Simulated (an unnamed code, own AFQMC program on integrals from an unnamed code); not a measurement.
# AlGeH3 (singlet): quantum Monte Carlo beside coupled cluster at distance Ge1–H5 = 4.182 Å, cc-pVDZ

How near does AFQMC come to the top of the ladder for AlGeH3 (singlet)?

Program: unnamed code, Gaussian basis, and an in-house AFQMC program on its integrals; all values are calculated. Level of theory: cc-pVDZ, frozen cores. These are calculated values, not measurements.

To be run: PBE (unrestricted); r2SCAN (unrestricted); PBE0 (unrestricted); B3LYP (unrestricted); wB97M-V (unrestricted); B2PLYP (unrestricted); CCSD(T) on RHF; CCSDT(Q) on RHF; Phaseless AFQMC, CISD trial on RHF; Phaseless AFQMC, single-determinant trial on RHF; UHF; CCSD(T) on UHF; CCSDT(Q) on UHF; Phaseless AFQMC, CISD trial on UHF; Phaseless AFQMC, single-determinant trial on UHF.

2 further runs of the same task are left out: 2 that didn't finish.

## (1) The geometry

The geometry derives from a PBE0/def2-TZVP stationary point (not a proven minimum). One bond is set to the value named and the two fragments are kept rigid. No spin-orbit coupling is included. The filled d shell of Ge may be among the frozen orbitals whatever the setting's name suggests; the logs give the count.

5 atoms, charge 0, spin multiplicity 1.

Atoms are counted from 1 here; the program's logs count them from 0.

Bond lengths: Ge1–Al2 2.489 Å, Ge1–H3 1.666 Å, Ge1–H4 1.666 Å, Al2–H3 1.966 Å, Al2–H4 1.966 Å. Angles: Al2–Ge1–H3 52.0°, Al2–Ge1–H4 52.0°, H3–Ge1–H4 79.6°, Ge1–Al2–H3 41.9°, Ge1–Al2–H4 41.9°, H3–Al2–H4 65.7°, Ge1–H3–Al2 86.1°, Ge1–H4–Al2 86.1°.

## (2) PBE (unrestricted)

in.yaml

```yaml
crystal:
  periodic: [false, false, false]
  atoms:
    - {symbol: Ge, position_ang: [-0.059353, 0.000000, 0.643230]}
    - {symbol: Al, position_ang: [0.002796, 0.000001, -1.844787]}
    - {symbol: H, position_ang: [0.732547, -1.065978, -0.362739]}
    - {symbol: H, position_ang: [0.732540, 1.065983, -0.362738]}
    - {symbol: H, position_ang: [2.737477, 0.000007, 3.752389]}
basis:
  gaussian: {orbitals: cc-pVDZ}
magnetization: {spin_polarized: true, initial_magnetization: 0}
hamiltonian: {xc: {name: PBE}}
output: {orbitals: {seedname: orbitals}}
```

Started as:

```sh
dft run in.yaml --threads 1 --pin off --events-out ev --progress --plain --max-ram 1382MiB
```

The program printed:

```text
Functional definition: PBE
  name "PBE"
  cite "Perdew, Burke & Ernzerhof, Phys. Rev. Lett. 77, 3865 (1996) doi:10.1103/PhysRevLett.77.3865"
  parent pbe
  parameter kappa = 0.804
  parameter beta = 0.06672455060314922
  exchange = pbe_x(kappa = kappa, mu = beta*pi^2/3)
  correlation = pbe_c(beta = beta)
802 factors; their error is unknown
mean field evaluation 1: about -63139.2155 eV, gradient 1.7e1 eV
mean field evaluation 2: about -63126.2983 eV, gradient 3.1e1 eV
mean field evaluation 4: about -63139.5905 eV, gradient 1.6e1 eV
mean field evaluation 8: about -63142.2748 eV, gradient 1.1e1 eV
mean field evaluation 16: about -63145.8605 eV, gradient 9.5e-5 eV
mean field evaluation 32: about -63146.4936 eV, gradient 5.1e0 eV
mean field -63146.74069197 eV, -2320.5999180318 hartree, gradient 1.8e-5 eV, S^2 1.001228; 3 other end points of the search recorded, 0 dependent functions left out
reference -63146.74073391 eV, -2320.5999195732 hartree; 24, 24 occupied and 36, 36 virtual orbitals, 802 factors
Total energy: -63146.74073391 eV, -2320.5999195732 hartree
```

It took 6.5 s on 1 thread of Arm Neoverse V2, shared host.

From the report: ⟨S²⟩ of the determinant 1.001 (pure singlet: 0.00). The determinant is far from a pure spin state, so its energy mixes those of several spin states (harmless only where they are near-degenerate, as at dissociation).

## (3) r2SCAN (unrestricted)

Changes to in.yaml since step 2:

```diff
@@ -11,3 +11,2 @@
 magnetization: {spin_polarized: true, initial_magnetization: 0}
-hamiltonian: {xc: {name: PBE}}
-output: {orbitals: {seedname: orbitals}}
+hamiltonian: {xc: {name: r2SCAN}}
```

Launched as before.

The program printed (excerpt; [...] marks lines left out):

```text
Functional definition: r2SCAN
  name "r2SCAN"
  cite "Furness, Kaplan, Ning, Perdew & Sun, J. Phys. Chem. Lett. 11, 8208 (2020) doi:10.1021/acs.jpclett.0c02405"
  cite "Furness, Kaplan, Ning, Perdew & Sun, J. Phys. Chem. Lett. 11, 9248 (2020) doi:10.1021/acs.jpclett.0c03077"
  parent r2scan
[...]
802 factors; their error is unknown
[...]
mean field -63157.91864839 eV, -2321.0107003537 hartree, gradient 2.4e-5 eV, S^2 1.011257; 3 other end points of the search recorded, 0 dependent functions left out
reference -63157.91866355 eV, -2321.0107009107 hartree; 24, 24 occupied and 36, 36 virtual orbitals, 802 factors
Total energy: -63157.91866355 eV, -2321.0107009107 hartree
```

Run time: 16 s. Hardware: 1 thread of Arm Neoverse V2, shared host.

From the report: ⟨S²⟩ of the determinant 1.011 (pure singlet: 0.00). The determinant is far from a pure spin state, so its energy mixes those of several spin states (harmless only where they are near-degenerate, as at dissociation).

## (4) PBE0 (unrestricted)

Changes to in.yaml since step 3:

```diff
@@ -11,2 +11,3 @@
 magnetization: {spin_polarized: true, initial_magnetization: 0}
-hamiltonian: {xc: {name: r2SCAN}}
+hamiltonian: {xc: {name: PBE0}}
+output: {orbitals: {seedname: orbitals}}
```

Same command.

The program printed (excerpt; [...] marks lines left out):

```text
Functional definition: PBE0
  name "PBE0"
  cite "Adamo & Barone, J. Chem. Phys. 110, 6158 (1999) doi:10.1063/1.478522"
  cite "Perdew, Burke & Ernzerhof, Phys. Rev. Lett. 77, 3865 (1996) doi:10.1103/PhysRevLett.77.3865"
  parent pbe
[...]
638 factors; integrals over basis functions are off by at most 1.2e-3 eV
[...]
mean field -63148.82387964 eV, -2320.6764737668 hartree, gradient 8.7e-5 eV, S^2 1.012838; 3 other end points of the search recorded, 0 dependent functions left out
reference -63148.82391104 eV, -2320.6764749203 hartree; 24, 24 occupied and 36, 36 virtual orbitals, 638 factors
Total energy: -63148.82391104 eV, -2320.6764749203 hartree
```

It took 8 s on 1 thread of Arm Neoverse V2, shared host.

From the report: ⟨S²⟩ of the determinant 1.013 (pure singlet: 0.00). The determinant is far from a pure spin state, so its energy mixes those of several spin states (harmless only where they are near-degenerate, as at dissociation).

## (5) B3LYP (unrestricted)

Changes to in.yaml since step 4:

```diff
@@ -11,3 +11,2 @@
 magnetization: {spin_polarized: true, initial_magnetization: 0}
-hamiltonian: {xc: {name: PBE0}}
-output: {orbitals: {seedname: orbitals}}
+hamiltonian: {xc: {name: B3LYP}}
```

Launched as before.

The program printed (excerpt; [...] marks lines left out):

```text
Functional definition: B3LYP
  name "B3LYP"
  cite "Stephens, Devlin, Chabalowski & Frisch, J. Phys. Chem. 98, 11623 (1994) doi:10.1021/j100096a001"
  cite "Becke, Phys. Rev. A 38, 3098 (1988) doi:10.1103/PhysRevA.38.3098"
  cite "Lee, Yang & Parr, Phys. Rev. B 37, 785 (1988) doi:10.1103/PhysRevB.37.785"
  cite "Vosko, Wilk & Nusair, Can. J. Phys. 58, 1200 (1980) doi:10.1139/p80-159"
[...]
638 factors; integrals over basis functions are off by at most 1.2e-3 eV
[...]
mean field -63160.99878665 eV, -2321.1238933468 hartree, gradient 9.6e-6 eV, S^2 0.997273; 3 other end points of the search recorded, 0 dependent functions left out
reference -63160.99904835 eV, -2321.1239029641 hartree; 24, 24 occupied and 36, 36 virtual orbitals, 638 factors
Total energy: -63160.99904835 eV, -2321.1239029641 hartree
```

Wall time 8 s (1 thread of Arm Neoverse V2, shared host).

From the report: ⟨S²⟩ of the determinant 0.997 (pure singlet: 0.00). The determinant is far from a pure spin state, so its energy mixes those of several spin states (harmless only where they are near-degenerate, as at dissociation).

## (6) wB97M-V (unrestricted)

Changes to in.yaml since step 5:

```diff
@@ -11,2 +11,3 @@
 magnetization: {spin_polarized: true, initial_magnetization: 0}
-hamiltonian: {xc: {name: B3LYP}}
+hamiltonian: {xc: {name: wB97M-V}}
+output: {orbitals: {seedname: orbitals}}
```

Launched as before.

The program printed (excerpt; [...] marks lines left out):

```text
Functional definition: wB97M-V
  name "wB97M-V"
  cite "Mardirossian & Head-Gordon, J. Chem. Phys. 144, 214110 (2016) doi:10.1063/1.4952647"
  cite "Becke, J. Chem. Phys. 107, 8554 (1997) doi:10.1063/1.475007"
  cite "Vydrov & Van Voorhis, J. Chem. Phys. 133, 244103 (2010) doi:10.1063/1.3521275"
  # Of w^i u^j: cxij and so on, Table III.
[...]
  gx(w, u) = 1 - cx + cx01*u + cx10*w
  gss(w, u) = css00 + css04*u^4 + css10*w + css20*w^2 + css43*w^4*u^3
  gos(w, u) = cos00 + cos10*w + (cos20 + cos21*u)*w^2 + (cos60 + cos61*u)*w^6
[...]
      + integral(e_c_pw_mod_opposite_spin*gos(b97_w_opposite, b97_u_opposite)) + vv10(b, c)
638 factors; integrals over basis functions are off by at most 1.2e-3 eV
205 factors; integrals over basis functions are off by at most 9.1e-5 eV
[...]
mean field -63155.11558499 eV, -2320.9076896736 hartree, gradient 2.0e-5 eV, S^2 1.003401; 3 other end points of the search recorded, 0 dependent functions left out
reference -63155.11562724 eV, -2320.9076912263 hartree; 24, 24 occupied and 36, 36 virtual orbitals, 638 factors
Total energy: -63155.11562724 eV, -2320.9076912263 hartree
```

Run time: 37 s. Hardware: 1 thread of Arm Neoverse V2, shared host; peak memory 0.29 GiB.

From the report: ⟨S²⟩ of the determinant 1.003 (pure singlet: 0.00). The determinant is far from a pure spin state, so its energy mixes those of several spin states (harmless only where they are near-degenerate, as at dissociation).

## (7) B2PLYP (unrestricted)

Changes to in.yaml since step 6:

```diff
@@ -11,3 +11,3 @@
 magnetization: {spin_polarized: true, initial_magnetization: 0}
-hamiltonian: {xc: {name: wB97M-V}}
-output: {orbitals: {seedname: orbitals}}
+hamiltonian: {xc: {name: B2PLYP}}
+correlation: {electrons: outside_noble_gas}
```

Launched as before.

The program printed (excerpt; [...] marks lines left out):

```text
Functional definition: B2PLYP
  name "B2PLYP"
  cite "Grimme, J. Chem. Phys. 124, 034108 (2006) doi:10.1063/1.2148954"
  cite "Becke, Phys. Rev. A 38, 3098 (1988) doi:10.1103/PhysRevA.38.3098"
  cite "Lee, Yang & Parr, Phys. Rev. B 37, 785 (1988) doi:10.1103/PhysRevB.37.785"
[...]
638 factors; integrals over basis functions are off by at most 1.2e-3 eV
[...]
mean field -63142.85980510 eV, -2320.4572980697 hartree, gradient 1.1e-6 eV, S^2 1.022626; 3 other end points of the search recorded, 0 dependent functions left out
19 core orbitals not correlated: weight in the atoms' cores, before any rotation towards them, 0.999 or more for the frozen orbitals, at most 0.001 for the correlated occupied ones
reference -63142.85997098 eV, -2320.4573041657 hartree; 5, 5 occupied and 36, 36 virtual orbitals, 638 factors
second order -4.91057017 eV of doubles, -0.00000000 eV of singles
Total energy: -63144.18582492 eV, -2320.5060283995 hartree
```

Run time: 8 s. Hardware: 1 thread of Arm Neoverse V2, shared host.

From the report: ⟨S²⟩ of the determinant 1.023 (pure singlet: 0.00). The determinant is far from a pure spin state, so its energy mixes those of several spin states (harmless only where they are near-degenerate, as at dissociation).

## (8) CCSD(T) on RHF

Changes to in.yaml since step 7:

```diff
@@ -10,4 +10,3 @@
   gaussian: {orbitals: cc-pVDZ}
-magnetization: {spin_polarized: true, initial_magnetization: 0}
-hamiltonian: {xc: {name: B2PLYP}}
-correlation: {electrons: outside_noble_gas}
+magnetization: {spin_polarized: false}
+correlation: {method: ccsd_t, electrons: outside_noble_gas, hamiltonian_folder: ham}
```

The command is unchanged.

The program printed (excerpt; [...] marks lines left out):

```text
Functional definition: HF
  name "HF"
  cite "Fock, Z. Phys. 61, 126 (1930) doi:10.1007/BF01340294"
  parent pbe
[...]
638 factors; integrals over basis functions are off by at most 1.2e-3 eV
[...]
mean field -63096.04080243 eV, -2318.7367314567 hartree, gradient 5.3e-6 eV, S^2 0.000000; 5 other end points of the search recorded, 0 dependent functions left out; unrestricted orbitals would lower it
determinant -63096.04080243 eV, -2318.7367314567 hartree, with singles and doubles -63103.19445159 eV, -2318.9996232144 hartree
determinant -63094.96125020 eV, -2318.6970586440 hartree, with singles and doubles -63102.50389356 eV, -2318.9742456748 hartree
determinant -63094.47841496 eV, -2318.6793147762 hartree, with singles and doubles -63099.28267662 eV, -2318.8558681360 hartree
determinant -63087.08661812 eV, -2318.4076712529 hartree, with no singles and doubles
[...]
unrestricted determinant -63099.54512801 eV, -2318.8655130467 hartree, S^2 1.1010
19 core orbitals not correlated: weight in the atoms' cores, before any rotation towards them, 1.000 or more for the frozen orbitals, at most 0.000 for the correlated occupied ones
reference -63096.04080243 eV, -2318.7367314567 hartree; 5, 5 occupied and 36, 36 virtual orbitals, 638 factors
second order -5.80188392 eV of doubles, -0.00000000 eV of singles
cycle   1  -5.54278813 eV  change    -1.5e0 eV  update   1.8e-1
[...]
cycle  22  -7.75225120 eV  change   -3.0e-6 eV  update   1.1e-6
perturbative correction -1.07207230 eV, -0.0393979305 hartree
WARN: these amplitudes may be one of several solutions (largest doubles amplitude 0.83, level shift 5.57 eV)
Total energy: -63104.86512593 eV, -2319.0610193639 hartree
```

Run time: 6.5 s. Hardware: 1 thread of Arm Neoverse V2, shared host.

From the report: correlation -8.8243 eV; T1 0.103; largest double amplitude 0.83. The report flags that the cluster equations may have other roots.

This run also writes the integrals to the folder ham.

## (9) CCSDT(Q) on RHF

Changes to in.yaml since step 8:

```diff
@@ -11,2 +11,2 @@
 magnetization: {spin_polarized: false}
-correlation: {method: ccsd_t, electrons: outside_noble_gas, hamiltonian_folder: ham}
+correlation: {method: ccsdt_q, electrons: outside_noble_gas}
```

Same command.

The program printed (excerpt; [...] marks lines left out):

```text
Functional definition: HF
  name "HF"
  cite "Fock, Z. Phys. 61, 126 (1930) doi:10.1007/BF01340294"
  parent pbe
[...]
1176 factors; integrals over basis functions are off by at most 1.8e-7 eV
[...]
mean field -63096.04089211 eV, -2318.7367347523 hartree, gradient 6.6e-6 eV, S^2 0.000000; 5 other end points of the search recorded, 0 dependent functions left out; unrestricted orbitals would lower it
determinant -63096.04089211 eV, -2318.7367347523 hartree, with singles and doubles -63103.19454916 eV, -2318.9996268002 hartree
determinant -63094.96134721 eV, -2318.6970622093 hartree, with singles and doubles -63102.50399273 eV, -2318.9742493195 hartree
determinant -63094.47850782 eV, -2318.6793181888 hartree, with singles and doubles -63099.28280798 eV, -2318.8558729633 hartree
determinant -63087.08670288 eV, -2318.4076743675 hartree, with no singles and doubles
[...]
unrestricted determinant -63099.54521957 eV, -2318.8655164111 hartree, S^2 1.1010
19 core orbitals not correlated: weight in the atoms' cores, before any rotation towards them, 1.000 or more for the frozen orbitals, at most 0.000 for the correlated occupied ones
reference -63096.04089211 eV, -2318.7367347523 hartree; 5, 5 occupied and 36, 36 virtual orbitals, 1176 factors
second order -5.80195423 eV of doubles, -0.00000000 eV of singles
cycle   1  -5.54282176 eV  change    -1.5e0 eV  update   1.8e-1
[...]
cycle  29  -8.40688139 eV  change    1.2e-7 eV  update   2.0e-7
perturbative correction -0.06137503 eV, -0.0022554908 hartree
WARN: these amplitudes may be one of several solutions (largest doubles amplitude 0.95, level shift 5.57 eV)
Total energy: -63104.50914852 eV, -2319.0479374356 hartree
```

It took 18 s on 1 thread of Arm Neoverse V2, shared host; peak memory 0.27 GiB.

From the report: correlation -8.4683 eV; T1 0.105; largest double amplitude 0.95. The report flags that the cluster equations may have other roots.

## (10) Phaseless AFQMC, CISD trial on RHF

It reads the integrals that the CCSD(T) run on this determinant wrote.

Started as:

```sh
afqmc ham --method phaseless --trial cisd --walkers 60 --populations 1 --least-time 40 --time-step 0.005 --steps-per-block 50 --equilibration-blocks 40 --max-blocks 300 --target-error 0.00076 --factor-cut 1e-05 --seed 1665 --release-times 0.24,0.51,0.99,1.62,2.4 --release-step 0.03 --release-every 4 --taylor-order 6
```

The program printed:

```text
orbitals 41  electrons 5 5  factors 309 of 638
reference energy -2318.73673146 Eh
CCSD correlation -0.28488996 Eh in 17 cycles, weight of the determinant in the CISD state 0.4984
energy of the start -2319.021622 Eh
 block  time / (1/Eh)  mean weight  energy / Eh
     1     0.250  0.9982  -2319.014176
     2     0.500  0.9992  -2319.014484
     3     0.750  1.0005  -2319.016343
     4     1.000  0.9985  -2319.017903
     5     1.250  0.9999  -2319.021747
     6     1.500  1.0009  -2319.025936
     7     1.750  0.9996  -2319.024255
     8     2.000  0.9991  -2319.029195
     9     2.250  0.9996  -2319.026494
    10     2.500  1.0007  -2319.029714
    17     4.250  1.0013  -2319.032922
    25     6.250  0.9999  -2319.036670
    33     8.250  1.0007  -2319.041907
    41    10.250  0.9983  -2319.049611
    49    12.250  1.0004  -2319.036267
    57    14.250  0.9991  -2319.031252
    65    16.250  0.9996  -2319.048298
    73    18.250  0.9982  -2319.027492
    81    20.250  1.0012  -2319.033293
    89    22.250  0.9993  -2319.028452
    97    24.250  0.9998  -2319.056606
   105    26.250  0.9994  -2319.030888
   113    28.250  0.9989  -2319.059424
   121    30.250  1.0016  -2319.041447
   129    32.250  1.0012  -2319.083191
   137    34.250  1.0000  -2319.060103
   145    36.250  1.0006  -2319.036581
   153    38.250  1.0022  -2319.020458
   161    40.250  0.9998  -2319.014903
   169    42.250  1.0016  -2319.032845
   177    44.250  0.9987  -2319.031764
   185    46.250  0.9998  -2319.029111
   193    48.250  1.0015  -2319.045809
   201    50.250  1.0011  -2319.047579
   209    52.250  1.0008  -2319.034874
   217    54.250  1.0010  -2319.035281
   225    56.250  1.0025  -2319.042700
   233    58.250  1.0009  -2319.036421
   241    60.250  1.0005  -2319.045719
   249    62.250  0.9973  -2319.028377
   257    64.250  0.9996  -2319.043642
   265    66.250  0.9977  -2319.046124
   273    68.250  0.9991  -2319.035738
   281    70.250  1.0008  -2319.055815
   289    72.250  0.9979  -2319.040576
   297    74.250  0.9998  -2319.031253
   305    76.250  1.0022  -2319.034043
   313    78.250  0.9985  -2319.032000
   321    80.250  0.9994  -2319.040830
   329    82.250  1.0016  -2319.056673
   337    84.250  1.0000  -2319.075506
blocks merged  error / Eh  count
     1  0.000654  300
     2  0.000798  150
     4  0.000987  75
     8  0.001163  37
    16  0.001432  18
    32  0.001355  9
released: time / (1/Eh)  energy / Eh  error  mean overlap
  0.24  -2319.040231  0.001453  1.0044
  0.51  -2319.040493  0.001190  0.9984
  0.99  -2319.040949  0.001275  0.9835
  1.62  -2319.044442  0.002007  0.9694
  2.40  -2319.043466  0.002046  0.9938
energy -2319.039596 +/- 0.001432 Eh
```

Hardware: 1 thread of Arm Neoverse V2, shared host.

Energy -63104.2822 ± 0.0390 eV. Caveats: constraint bias not in the error; error above the target; other roots.

## (11) Phaseless AFQMC, single-determinant trial on RHF

It reads the integrals that the CCSD(T) run on this determinant wrote.

Started as:

```sh
afqmc ham --method phaseless --trial hf --walkers 120 --populations 1 --least-time 40 --time-step 0.005 --steps-per-block 20 --equilibration-blocks 160 --max-blocks 600 --target-error 0.00228 --factor-cut 1e-05 --seed 4510 --taylor-order 6
```

The program printed:

```text
orbitals 41  electrons 5 5  factors 309 of 638
reference energy -2318.73673146 Eh
CCSD correlation -0.28488996 Eh in 17 cycles, weight of the determinant in the CISD state 0.4984
energy of the start -2318.736732 Eh
 block  time / (1/Eh)  mean weight  energy / Eh
     1     0.100  1.0020  -2318.765677
     2     0.200  1.0015  -2318.789296
     3     0.300  1.0005  -2318.810507
     4     0.400  1.0001  -2318.821705
     5     0.500  1.0000  -2318.838992
     6     0.600  1.0008  -2318.853389
     7     0.700  1.0011  -2318.866039
     8     0.800  1.0007  -2318.874867
     9     0.900  1.0007  -2318.884648
    10     1.000  1.0002  -2318.895298
    20     2.000  1.0016  -2318.953571
    39     3.900  1.0004  -2319.000060
    58     5.800  0.9999  -2318.982187
    77     7.700  0.9997  -2318.982757
    96     9.600  1.0004  -2318.957943
   115    11.500  0.9994  -2318.970307
   134    13.400  1.0008  -2318.991510
   153    15.300  1.0006  -2318.989372
   172    17.200  1.0007  -2318.989694
   191    19.100  0.9990  -2318.992616
   210    21.000  0.9992  -2318.981045
   229    22.900  1.0001  -2318.976513
   248    24.800  0.9995  -2318.978999
   267    26.700  1.0004  -2318.969580
   286    28.600  0.9993  -2318.975943
   305    30.500  0.9960  -2318.981364
   324    32.400  0.9995  -2318.981690
   343    34.300  0.9993  -2318.975181
   362    36.200  1.0016  -2318.970135
   381    38.100  1.0006  -2318.972191
   400    40.000  0.9980  -2318.981700
   419    41.900  1.0003  -2318.965018
   438    43.800  0.9992  -2318.959073
   457    45.700  1.0009  -2318.980217
   476    47.600  0.9996  -2319.032959
   495    49.500  1.0003  -2318.966562
   514    51.400  0.9996  -2318.955154
   533    53.300  1.0007  -2319.040722
   552    55.200  1.0010  -2319.007726
   571    57.100  0.9992  -2318.988628
   590    59.000  0.9986  -2318.992259
   609    60.900  0.9998  -2318.979205
   628    62.800  0.9997  -2318.969306
   647    64.700  1.0001  -2319.037208
   666    66.600  1.0004  -2319.010582
   685    68.500  1.0001  -2318.982561
   704    70.400  1.0014  -2319.029843
   723    72.300  0.9991  -2319.005896
   742    74.200  1.0005  -2318.982010
blocks merged  error / Eh  count
     1  0.001265  600
     2  0.001718  300
     4  0.002313  150
     8  0.002947  75
    16  0.003841  37
    32  0.003910  18
    64  0.004803  9
energy -2318.993363 +/- 0.003910 Eh
```

Hardware: 1 thread of Arm Neoverse V2, shared host.

Energy -63103.0241 ± 0.1064 eV. Caveats: constraint bias not in the error; error above the target; other roots.

[end of part 1 of 2]
